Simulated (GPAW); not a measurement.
Runs of GPAW 26.7.0 on GaGe3. The structure is cubic, space group Pm-3m (No. 221). The conventional cell has a = 4.278 Å, b = 4.278 Å, c = 4.278 Å, α = 90.00°, β = 90.00°, γ = 90.00°. Ge (site symmetry 4/mmm) has 8 Ge at 3.03 Å and 4 Ga at 3.03 Å as nearest neighbours. Ga (site symmetry m-3m) is surrounded by 12 Ge at 3.03 Å. The cell comes from a database or a generator and needn't be the stable form of this composition.

| task | level | potentials or basis | cell | optimizer | fmax | max steps | convergence | band path | gap on the mesh (eV) | pressure (GPa) | relaxed volume (Å³/atom) |
| --- | --- | --- | --- | --- | --- | --- | --- | --- | --- | --- | --- |
| relaxation of cell and atoms | PBEsol+D3(BJ) | PAW data sets generated in the run's folder for this functional, pw | relaxed | BFGS | 0.02 eV/Å | 60 | density=1e-05 forces=0.0001 | - | none | -0.2 | (a) |
| band structure | PBE | GPAW PAW data sets (gpaw-data 1.2.1), pw | as given | - | - | - | - | GXMGRX,MR | - | -0.4 | - |
| relaxation of cell and atoms | PBEsol+D3(BJ)+ATM | PAW data sets generated in the run's folder for this functional, pw | relaxed | BFGS | 0.02 eV/Å | 60 | density=1e-05 forces=0.0001 | - | none | -0.1 | (b) |
| band structure | r2SCAN | GPAW PAW data sets (gpaw-data 1.2.1), pw | as given | - | - | - | - | GXMGRX,MR | - | -2.9 | - |
| relaxation of cell and atoms | PBEsol | PAW data sets generated in the run's folder for this functional, pw | relaxed | BFGS | 0.02 eV/Å | 60 | density=1e-05 forces=0.0001 | - | none | 0.0 | 18.40 |
| relaxation of cell and atoms | PBEsol+D4 | PAW data sets generated in the run's folder for this functional, pw | relaxed | BFGS | 0.02 eV/Å | 60 | density=1e-05 forces=0.0001 | - | none | -0.1 | 17.89 |
| band structure | LDA | the program's PAW data sets (release 1.2.1) made for this functional, pw | as given | - | - | - | - | GXMGRX,MR | - | (c) | - |
| band structure | PBEsol | PAW data sets generated in the run's folder for this functional, pw | as given | - | - | - | - | GXMGRX,MR | - | -3.7 | - |
| relaxation of cell and atoms | PBEsol+D3 | PAW data sets generated in the run's folder for this functional, pw | relaxed | BFGS | 0.02 eV/Å | 60 | density=1e-05 forces=0.0001 | - | none | -0.1 | 17.98 |
| single point | TB-mBJ | GPAW PAW data sets for LDA (gpaw-data 1.2.1), pw | as given | - | - | - | - | - | none | - | - |

Alike in all rows: no spin polarisation; k mesh 6 × 6 × 6; cutoff (eV) 600; smearing fermi-dirac 0.05 eV.

**Question.** Fill in the values left out.

**Answer.** (a) 17.66; (b) 17.74; (c) -5.1.

Caveats: the real-space grid changes only in steps as the cell moves (some runs); pairwise dispersion overbinds metals, which lowers pressure and volume (some runs); the PAW data sets were made with another functional, which shifts forces and pressure a little (some runs); a model potential gives levels but no total energy (some runs).

A k mesh can miss the band edges, and the runs leave out spin-orbit coupling on Ga, Ge.

A gap of «none» marks a metal or a gap under the smearing width.

Not every run made on this cell is shown here.

Time and hardware: 10 timed runs behind this (inputs of 4 atoms) took 39 s to 2.2 min of wall time each (median 63 s), on one thread of Arm Neoverse V1 or Intel Xeon Platinum 8488C (Sapphire Rapids). Of these: TB-mBJ single point, 39 s; PBE band structure, 43 s; PBEsol band structure, 46 s; PBEsol+D3(BJ) cell relaxation, 65 s; PBEsol+D3 cell relaxation, 66 s; r2SCAN band structure, 2.2 min. Each time covers all that its run computed. The hosts were shared with other jobs.
